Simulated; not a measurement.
# MnH2O2: one candidate structure, part 4 of 4

Aim: relax MnH2O2 from this start, structure listed in a database for this formula (Cm, No. 8), and see where it ends.

DFT PBE, scalar-relativistic, plane waves, PAW.

### 5 Relaxation repeated from the new cell (candidate A)

The input, input.yaml:

```yaml
crystal:
  lattice:
    - [2.9107515753, -1.680516233, 0.002675698]
    - [2.9107515753, 1.680516233, 0.002675698]
    - [-0.0044765232, 0.0, 4.8128085345]
  atoms:
    - { symbol: Mn, position: [0.9121416919, 0.9121416919, 0.0220817275], spin: 4.64 }
    - { symbol: H, position: [0.5787584604, 0.5787584604, 0.4457360448] }
    - { symbol: H, position: [0.2454274964, 0.2454274964, 0.5984212832] }
    - { symbol: O, position: [0.5787943957, 0.5787943957, 0.2435779291] }
    - { symbol: O, position: [0.2454637656, 0.2454637656, 0.8005790153] }
basis:
  ecutwfc: 420
kpoints:
  mp_grid: { grid: [12, 12, 8] }
hamiltonian:
  xc: pbe
scf:
  occupations: { method: gaussian, width: 0.02 }
output:
  forces: true
  stress: true
  eigenvalues: true
  populations: true
magnetization:
  spin_polarized: true
relax:
  adjacent_minimum: "off"
  f_tol: 0.01
  max_steps: 80
  cell: { stress_tol: 0.05 }
```

Command:

```sh
$ dft run input.yaml --threads 1 --pin off --max-ram 2560MiB --backend cpu --events-out ev --progress --plain --runs-dir out
```

Standard output:

```text
Warning: RAYON_NUM_THREADS=1 ignored (pool sized by the plan → 1); use --threads N
Engine: dft, x86_64-unknown-linux-gnu
Pseudopotentials: kind: paw
Pseudopotential: Mn, paw, valence charge 15, recommended cutoff 420 eV (normal), Mn.paw
Pseudopotential: H, paw, valence charge 1, recommended cutoff 420 eV (normal), H.paw
Pseudopotential: O, paw, valence charge 6, recommended cutoff 420 eV (normal), O.paw
Functional definition: PBE
  parameter kappa = 0.804
  parameter beta = 0.06672455060314922
  exchange = pbe_x(kappa = kappa, mu = beta*pi^2/3)
  correlation = pbe_c(beta = beta)
Crystal: 5 atoms, lattice volume = 47.084 Å³
Basis set: ecut = 420 eV, 917 PW (Γ), exchange–correlation on 48×48×72 points (8 copies of the dense FFT grid, shifted against one another)
Bands: 22, of which v1, the nominal top of the filled ones, is band 15 counted from 1 (14 counted from 0)
Symmetry: 2 space group operations
Space group: Cm (ITA 8), of the structure as read, at distance tolerance 3.6e-5 Å
Magnetic group: BNS 8.32 (UNI 39), of the structure as read, at distance tolerance 3.6e-5 Å
k-points: 320 of 1152 (time reversal used)
Non-local potential: Mn, projectors of the file, l = 0: 3, l = 1: 2, l = 2: 3, l = 3: 1
Non-local potential: H, projectors of the file, l = 0: 2, l = 1: 1
Non-local potential: O, projectors of the file, l = 0: 2, l = 1: 2, l = 2: 1
PAW form: soft (Blöchl's): semilocal exchange-correlation on the pseudo side does not see the compensation charge
PAW one-centre angular grid: Mn, 590 points (default); XC on 64 Gauss nodes
PAW one-centre angular grid: H, 110 points (default); XC on 64 Gauss nodes
PAW one-centre angular grid: O, 110 points (default); XC on 64 Gauss nodes
Initial density: superposition of atomic densities (chi_scale 0.1, normalization cell, long waves kept (reshape's long-wave potential 0.16 eV rms))
Starting moments: Σ|m| = 4.64 μB on 1 of 5 sites
Initial wavefunctions: pseudopotential atomic-orbital guess
Functional: x = pbe(κ = 0.804, μ = 0.2195149727645171), c = pbe(β = 0.06672455060314922)
SCF iter   1: F=—  HF=-5070.115208 eV  |F-HF|=—  |Δ(HF+E_count)|=         —  Δρ=1.22e-1 (↑1.22e-1 ↓7.46e-2)  dr2=1.79e1  dr2_m=5.01e-1  M=5.000 μB ∫|m|=5.000 μB  β_m=0.30  ethr=3.10e-3  ⟨swp⟩=5.0  Hψ=59167  notcnv=0
Mixer restart at iter 1: flushing history
preconditioner: auto → none  [insulator: Δε(μ)=0.096 eV  Ē_g=13.236 eV  σ=0.020 eV  W_gap=1.00  n_scr=8 (ndim 8)  ℏωp=24.8 eV  f_vac=0.003  D(μ)=0.00/eV (n_scr^D=0)  ε∞_Penn≈4.5]
SCF iter   2: F=—  HF=-5066.152389 eV  |F-HF|=—  |Δ(HF+E_count)|=    3.96e0  Δρ=3.41e-2 (↑3.41e-2 ↓2.53e-2)  dr2=1.11e0  dr2_m=9.92e-2  M=5.000 μB ∫|m|=5.000 μB  β_m=0.32  ethr=3.10e-3  ⟨swp⟩=3.3  Hψ=36027  notcnv=0  defer=1673
SCF iter   3: F=—  HF=-5065.972959 eV  |F-HF|=—  |Δ(HF+E_count)|=   1.79e-1  Δρ=1.83e-2 (↑1.83e-2 ↓1.72e-2)  dr2=2.04e-1  dr2_m=2.93e-2  M=5.000 μB ∫|m|=5.000 μB  β_m=0.39  ethr=3.10e-3  ⟨swp⟩=2.5  Hψ=26153  notcnv=0  defer=1638
SCF iter   4: F=—  HF=-5065.985800 eV  |F-HF|=—  |Δ(HF+E_count)|=         —  Δρ=8.10e-3 (↑7.62e-3 ↓8.10e-3)  dr2=3.94e-2  dr2_m=6.34e-3  M=5.000 μB ∫|m|=5.000 μB  β_m=0.39  ethr=7.04e-4  ⟨swp⟩=2.4  Hψ=20554  notcnv=0  defer=1638
Mixer restart at iter 4: flushing history
SCF iter   5: F=—  HF=-5065.985887 eV  |F-HF|=—  |Δ(HF+E_count)|=   8.78e-5  Δρ=5.31e-3 (↑4.82e-3 ↓5.31e-3)  dr2=1.33e-2  dr2_m=2.47e-3  M=5.000 μB ∫|m|=5.000 μB  β_m=0.60  ethr=1.36e-4  ⟨swp⟩=2.4  Hψ=21122  notcnv=0  defer=1638
SCF iter   6: F=—  HF=-5065.992501 eV  |F-HF|=—  |Δ(HF+E_count)|=   6.61e-3  Δρ=2.47e-3 (↑2.47e-3 ↓2.41e-3)  dr2=9.59e-3  dr2_m=4.96e-5  M=5.000 μB ∫|m|=5.000 μB  β_m=0.49  ethr=4.57e-5  ⟨swp⟩=2.5  Hψ=25183  notcnv=0  defer=1638
SCF iter   7: F=—  HF=-5065.990138 eV  |F-HF|=—  |Δ(HF+E_count)|=   2.36e-3  Δρ=2.86e-4 (↑1.88e-4 ↓2.86e-4)  dr2=3.91e-5  dr2_m=1.22e-5  M=5.000 μB ∫|m|=5.000 μB  β_m=0.67  ethr=3.31e-5  ⟨swp⟩=2.0  Hψ=22295  notcnv=0  defer=1638
SCF iter   8: F=—  HF=-5065.990204 eV  |F-HF|=—  |Δ(HF+E_count)|=   6.66e-5  Δρ=3.97e-4 (↑3.97e-4 ↓2.02e-4)  dr2=1.65e-4  dr2_m=6.36e-6  M=5.000 μB ∫|m|=5.000 μB  β_m=0.53  ethr=1.35e-7  ⟨swp⟩=2.5  Hψ=28439  notcnv=0  defer=1638
SCF iter   9: F=—  HF=-5065.990148 eV  |F-HF|=—  |Δ(HF+E_count)|=   5.67e-5  Δρ=5.04e-5 (↑3.55e-5 ↓5.04e-5)  dr2=3.21e-6  dr2_m=1.33e-7  M=5.000 μB ∫|m|=5.000 μB  β_m=0.55  ethr=1.35e-7  ⟨swp⟩=2.0  Hψ=24827  notcnv=0  defer=1638
SCF iter  10: F=—  HF=-5065.990142 eV  |F-HF|=—  |Δ(HF+E_count)|=   6.31e-6  Δρ=1.22e-5 (↑1.18e-5 ↓1.22e-5)  dr2=6.04e-8  dr2_m=3.33e-8  M=5.000 μB ∫|m|=5.000 μB  β_m=0.58  ethr=1.11e-8  ⟨swp⟩=2.0  Hψ=19684  notcnv=0  defer=1638
SCF iter  11: F=-5065.990142 eV  HF=-5065.990142 eV  |F-HF|=6.33e-9  |Δ(HF+E_count)|=   1.23e-8  Δρ=5.74e-6 (↑5.74e-6 ↓4.69e-6)  dr2=4.23e-9  dr2_m=9.61e-9  M=5.000 μB ∫|m|=5.000 μB  ethr=2.08e-10  ⟨swp⟩=8.0  Hψ=73796  notcnv=0
SCF 1 converged in 11 iterations: F = -5065.990142 eV  dr2 = 4.23e-9
relax step   1: F+E_penalty+E_count = -5065.99014152 eV  Δ(F+E_penalty+E_count) = +0.000e0 eV  max|allowed force component| = 6.346e-4 eV/Å  Δτ_max = 0.0000 Å  P = +0.006 GPa  Ω = 47.084 Å³  (11 SCF iters, dr2 threshold 1.00e-7 eV, accepted)
Initial density: handed on by an earlier stage of this run
Starting moments: Σ|m| = 4.64 μB on 1 of 5 sites; this step starts from the density that it was given
Initial wavefunctions: pseudopotential atomic-orbital guess (no wavefunctions were taken with the density)
iter 1 solved again at ethr=3.44e-8 eV; its pass at ethr=3.10e-3 eV (dr2=9.99e-6 eV) is discarded
SCF iter   1: F=—  HF=-5065.990145 eV  |F-HF|=—  |Δ(HF+E_count)|=         —  Δρ=5.58e-6 (↑5.58e-6 ↓4.61e-6)  dr2=3.52e-9  dr2_m=9.10e-9  M=5.000 μB ∫|m|=5.000 μB  β_m=0.65  ethr=3.44e-8  ⟨swp⟩=3.1  Hψ=98550  notcnv=0
preconditioner: auto → none  [insulator: Δε(μ)=0.462 eV  Ē_g=13.432 eV  σ=0.020 eV  W_gap=1.00  n_scr=8 (ndim 8)  ℏωp=24.8 eV  f_vac=0.060  D(μ)=0.00/eV (n_scr^D=0)  ε∞_Penn≈4.4]
SCF iter   2: F=—  HF=-5065.990142 eV  |F-HF|=—  |Δ(HF+E_count)|=   3.16e-6  Δρ=2.93e-6 (↑2.93e-6 ↓2.26e-6)  dr2=8.65e-10  dr2_m=2.58e-9  M=5.000 μB ∫|m|=5.000 μB  β_m=0.65  ethr=1.21e-11  ⟨swp⟩=2.9  Hψ=25307  notcnv=0
SCF iter   3: F=—  HF=-5065.990142 eV  |F-HF|=—  |Δ(HF+E_count)|=   3.19e-9  Δρ=1.85e-6 (↑1.29e-6 ↓1.85e-6)  dr2=3.51e-9  dr2_m=1.83e-10  M=5.000 μB ∫|m|=5.000 μB  β_m=0.51  ethr=2.98e-12  ⟨swp⟩=2.4  Hψ=24439  notcnv=0
SCF iter   4: F=—  HF=-5065.990142 eV  |F-HF|=—  |Δ(HF+E_count)|=  7.57e-10  Δρ=4.76e-7 (↑3.44e-7 ↓4.76e-7)  dr2=5.14e-11  dr2_m=4.74e-11  M=5.000 μB ∫|m|=5.000 μB  β_m=0.63  ethr=2.98e-12  ⟨swp⟩=2.0  Hψ=20796  notcnv=0
SCF iter   5: F=-5065.990142 eV  HF=-5065.990142 eV  |F-HF|=3.82e-11  |Δ(HF+E_count)|=  4.09e-11  Δρ=2.44e-7 (↑2.44e-7 ↓1.21e-7)  dr2=4.81e-11  dr2_m=4.47e-12  M=5.000 μB ∫|m|=5.000 μB  ethr=1.00e-12  ⟨swp⟩=3.0  Hψ=48909  notcnv=0
SCF 2 converged in 5 iterations: F = -5065.990142 eV  dr2 = 4.81e-11
relax step   2: F+E_penalty+E_count = -5065.99014152 eV  Δ(F+E_penalty+E_count) = -2.389e-9 eV  max|allowed force component| = 6.484e-4 eV/Å  Δτ_max = 0.0000 Å  P = +0.006 GPa  Ω = 47.084 Å³  stress off target by 2.04e-2 GPa  SCF on the basis re-selected at this cell (its energy is not comparable with the rows above)  (5 SCF iters)
basis re-selected at this cell: Δ(F+E_penalty+E_count) = -2.389e-9 eV, ΔP = -0.000 GPa vs the last step (what re-selecting the basis moved, of the pressure what is left beyond the Pulay correction that the steps carried, after the strain that the cell walked since its last selection, with what the two solves' SCF thresholds leave and, on support functions, any second-order correction that the steps lacked; it is no measure of the basis error at this ecutwfc). This SCF's stress stands 2.04e-2 GPa from its target on what of the cell is left free (relax.cell.stress_tol is 5.00e-2 GPa) and its largest allowed force component is 6.48e-4 eV/Å (relax.f_tol is 1.00e-2 eV/Å): within both
SCF converged after 5 iterations
Magnetization: 5.0000 μB (17.0000 up, 12.0000 down)
Absolute magnetization: 5.0000 μB (∫|ρ↑−ρ↓|, with the PAW one-centre terms)
Spin contamination: 0.0045 ħ² per cell (⟨S²⟩ above its minimum at these occupations)
Per-site moments (μB) at R_I (Å): [(4.2182030378633995, 0.9132696470606363), (0.004175719012796894, 0.40134135945424715), (0.004175628189770141, 0.40134059618580126), (0.04363413396783559, 0.40134135945424715), (0.04363372722425713, 0.40134059618580126)]
Free energy (F): -5065.990142 eV
Harris-Foulkes:  -5065.990142 eV  (|F-HF|=3.82e-11)
Internal energy: -5065.990142 eV  (E = F + TS)
E sigma→0 (E₀):  -5065.990142 eV
Fermi energy:    7.098668 eV
--- Per-component energies (eV) ---
  E_band       = -399.452196
  E_kinetic    = 676.096778
  E_local      = -3569.404686  (includes V_loc(G=0)·N_el)
  E_nonlocal   = 355.390927
  E_hartree    = 1437.438977
  E_xc         = -274.873503
  E_vxc        = -351.084388  (∫ρ·V_xc dr)
  E_paw        = -1626.661568  (= ΣΔE_a)
  E_vpaw       = -385.331061  (= ΣTr[D̂ρ^β])
  E_aug_tail   = 0.002496  (compensation charges beyond the density's cutoff)
  E_ewald      = -2063.979563
  E_smearing   = -0.000000  (= −TS)
  E_closure    = 0.000000  (closes the sum)
  Σ components = -5065.990142   (vs F -5065.990142, Δ=0.00e0)
--- Forces (eV/Å), atoms counted from 1 ---
  atom   1  Mn    -0.00033358    -0.00000000    -0.00013103
  atom   2  H      0.00015569     0.00000000     0.00053512
  atom   3  H      0.00012823    -0.00000000    -0.00058614
  atom   4  O      0.00006130     0.00000000    -0.00046573
  atom   5  O     -0.00001165    -0.00000000     0.00064862
  max |Σ_I F_I| component: 8.43e-7 eV/Å
--- Stress (GPa, compression-positive) ---
       -0.001757       0.000000       0.000437
        0.000000      -0.001433      -0.000000
        0.000437      -0.000000       0.020413
  P = ⅓ Tr σ = 0.0057 GPa (0.057 kbar)
--- Band table (eV; the first three rows and the last of 640) ---
  k-point 0 ↑: bands = ["-74.2672", "-43.0737", "-43.0032", "-43.0031", "-14.0665", "-13.1290", "-2.6926", "0.4065", "1.5888", "1.5888", "3.5787", "3.5787", "4.6558", "4.6558", "4.7371", "6.7584", "6.7585", "7.3292", "11.5015", "14.9966", "19.2577", "19.2579"]
  k-point 1 ↑: bands = ["-74.2672", "-43.0737", "-43.0032", "-43.0031", "-14.0346", "-13.1693", "-2.6073", "0.2595", "1.5982", "1.5982", "3.5583", "3.5584", "4.6540", "4.6540", "4.7319", "6.7747", "6.7748", "7.5367", "11.5094", "14.8486", "19.0099", "19.2435"]
  k-point 2 ↑: bands = ["-74.2672", "-43.0737", "-43.0032", "-43.0031", "-13.9424", "-13.2816", "-2.3672", "-0.1187", "1.6214", "1.6214", "3.5093", "3.5094", "4.6495", "4.6495", "4.7195", "6.8136", "6.8137", "8.0896", "11.4111", "14.6450", "18.0818", "19.2198"]
  k-point 319 ↓: bands = ["-69.2743", "-38.1904", "-38.1316", "-38.1083", "-13.2867", "-13.1650", "-1.2480", "-1.0865", "1.9021", "2.4045", "2.7724", "3.0288", "8.5948", "9.3629", "9.5373", "9.9321", "10.3869", "12.3831", "12.6317", "15.1826", "16.0944", "16.6140"]
--- Relaxed structure (1 steps of the walk, 1 accepted, 1 SCFs on fresh bases) ---
  F+E_penalty+E_count = -5065.99014152 eV   max|allowed force component| = 6.484e-4 eV/Å   (the final SCF, on the basis selected at the relaxed cell)
  cell:  # Å, volume = 47.0844 Å³
    - [2.9107515753, -1.680516233, 0.002675698]
    - [2.9107515753, 1.680516233, 0.002675698]
    - [-0.0044765232, 0.0, 4.8128085345]
  atoms:
    - { symbol: Mn, position: [0.9121416919000003, 0.9121416919000003, 0.022081727500000006] }
    - { symbol: H, position: [0.5787584604000001, 0.5787584604000001, 0.4457360448] }
    - { symbol: H, position: [0.24542749640000006, 0.24542749640000006, 0.5984212832000001] }
    - { symbol: O, position: [0.5787943957000001, 0.5787943957000001, 0.24357792910000006] }
    - { symbol: O, position: [0.24546376560000005, 0.24546376560000005, 0.8005790153000001] }
--- Löwdin populations: 5 sites ---
  site symbol       q [e]    m [muB]
     0     Mn     13.7184     4.6936
     1      H      0.6411     0.0098
     2      H      0.6411     0.0098
     3      O      6.9002     0.1306
     4      O      6.9002     0.1306
  spilling = 0.006865 (of n_electrons = 29.000000)
```

It took 75 s on 1 thread of Intel Xeon 6975P-C (Granite Rapids), shared host; peak memory 0.89 GiB.

Step by step:

| step | energy from step 1 (eV/cell) | largest force component (eV/Å) | pressure (GPa) | volume (Å³) |
| --- | --- | --- | --- | --- |
| 1 | 0.0000 | 0.0006 | 0.01 | 47.08 |
| 2 | 0.0000 | 0.0006 | 0.01 | 47.08 |

Step 1 is the start. Step 2 repeats the geometry before it on a plane-wave basis chosen anew for that cell, so its energy need not be comparable with the rows above.

|  | before | after | change |
| --- | --- | --- | --- |
| a (Å) | 3.361 | 3.361 | 0.0 % |
| b (Å) | 3.361 | 3.361 | 0.0 % |
| c (Å) | 4.813 | 4.813 | 0.0 % |
| volume (Å³/atom) | 9.42 | 9.42 | 0.0 % |
| shortest distance (Å) | 0.973 | 0.973 | 0.0 % |
| space group (0.01 Å) | P-3m1 | P-3m1 | same |

Per atom:

```csv
atom,moment in the atom's sphere (μB),Löwdin electrons
Mn1,4.22,13.72
H2,0.00,0.64
H3,0.00,0.64
O4,0.04,6.90
O5,0.04,6.90
```

The Löwdin counts miss 0.20 of the 29 electrons, which the atomic orbitals do not span, so they are no charges.

### 6 The same system, input altered

input.yaml: that of step 5 with these lines changed.

```diff
@@ -19,13 +19,8 @@
   occupations: { method: gaussian, width: 0.02 }
+  convergence: { dr2_threshold: 0.0001 }
 output:
   forces: true
+  eigenvalues: true
   stress: true
-  eigenvalues: true
-  populations: true
 magnetization:
   spin_polarized: true
-relax:
-  adjacent_minimum: "off"
-  f_tol: 0.01
-  max_steps: 80
-  cell: { stress_tol: 0.05 }
```

Command:

```sh
$ dft run input.yaml --threads 1 --pin off --max-ram 2560MiB --backend cpu --events-out ev --progress --plain --runs-dir out
```

Standard output, shortened:

```text
Warning: scf.convergence.dr2_threshold = 1e-4 eV is looser than this run's default, which is 1e-7 eV or tighter. The error in the forces grows as the threshold's square root, so leave the key out unless less accurate forces are enough
Warning: output.stress: scf.convergence.dr2_threshold = 1e-4 eV is looser than the 5e-10 eV advised for a printed stress (1e-10 eV for each atom of the cell: 5). What an SCF threshold leaves in a stress goes as its square root, and in the free energy as the threshold itself, and one [...]
Warning: RAYON_NUM_THREADS=1 ignored (pool sized by the plan → 1); use --threads N
[...]
[... 1 set-up line as earlier in the session ...]
[...]
Free energy (F): -5065.990141 eV
[...]
E sigma→0 (E₀):  -5065.990141 eV
Fermi energy:    7.098123 eV
[...]
--- Forces (eV/Å), atoms counted from 1 ---
  atom   1  Mn    -0.00033369    -0.00000000    -0.00014953
  atom   2  H      0.00015495     0.00000000     0.00111290
  atom   3  H      0.00012826    -0.00000000    -0.00049320
  atom   4  O      0.00006252     0.00000000    -0.00136429
  atom   5  O     -0.00001210    -0.00000000     0.00074250
[...]
--- Stress (GPa, compression-positive) ---
       -0.001138       0.000000       0.000431
        0.000000      -0.000810      -0.000000
        0.000431      -0.000000       0.024843
  P = ⅓ Tr σ = 0.0076 GPa (0.076 kbar)
--- Band table (eV; the first three rows and the last of 640) ---
[... band rows left out ...]
[...]
```

Run time: 43 s. Hardware: 1 thread of Intel Xeon 6975P-C (Granite Rapids), shared host; peak memory 0.85 GiB.

### 7 Can this result be trusted?

The program finished normally, with warnings (force scf threshold loose, stress scf threshold loose). Its log warns: «scf.convergence.dr2_threshold = 1e-4 eV is looser than this run's default, which is 1e-7 eV or tighter. The error in the forces grows as the threshold's square root ...»

The threshold asked is loose, but the program put off the close and ended at dr2 = 8.8e-7, so little accuracy was lost here.

The way back: delete scf.convergence.dr2_threshold (the default then holds).

```csv
run,ending,energy change,pressure (GPa),gap (eV),abs. moment (μB),force (eV/Å),cycles,time
step 5,converged,0,0.0,0.46,5.00,0.00,-,75 s
altered,converged,0.0 meV/atom,0.0,0.46,5.00,0.00,10,43 s
```

Same state: the changed convergence setting leaves the energy within 0.5 meV/atom.

### 8 Ranking

The summary covers parts 1 to 4. Changes of volume or cell count from the first structure of part 1.

Formation energies count from the elements, computed with the same settings in runs not shown here.

Rows marked E are candidates relaxed earlier by the same steps.

| candidate | start | space group at the end | atoms | volume (Å³/atom) | energy above the lowest (meV/atom) | gap on the mesh (eV) | formation energy (eV/atom) | largest moment (μB) |
| --- | --- | --- | --- | --- | --- | --- | --- | --- |
| E1 | structure reported for this formula (P-3m1, No. 164) | P-3m1 | 5 | 9.42 | 0.0 | 0.46 | -1.090 | 4.22 |
| A | structure listed in a database for this formula (Cm, No. 8) | P-3m1 | 5 | 9.42 | 0.0 | 0.46 | -1.090 | 4.22 |

E1 and A end within 0.1 meV/atom of each other in the same space group, most likely the same structure. Other structures, not tried here, may lie lower. Candidate A ended in another space group than at the start: Cm to P-3m1. With -1.09 eV/atom the lowest lies under the elements, which doesn't yet make it stable against other compounds of them.

The gaps are Kohn-Sham values of a semilocal functional, not quasiparticle or optical gaps. Such gaps usually fall short of the measured ones. The cell is layered and no dispersion term is used, so the spacing and stiffness across the layers are uncertain.
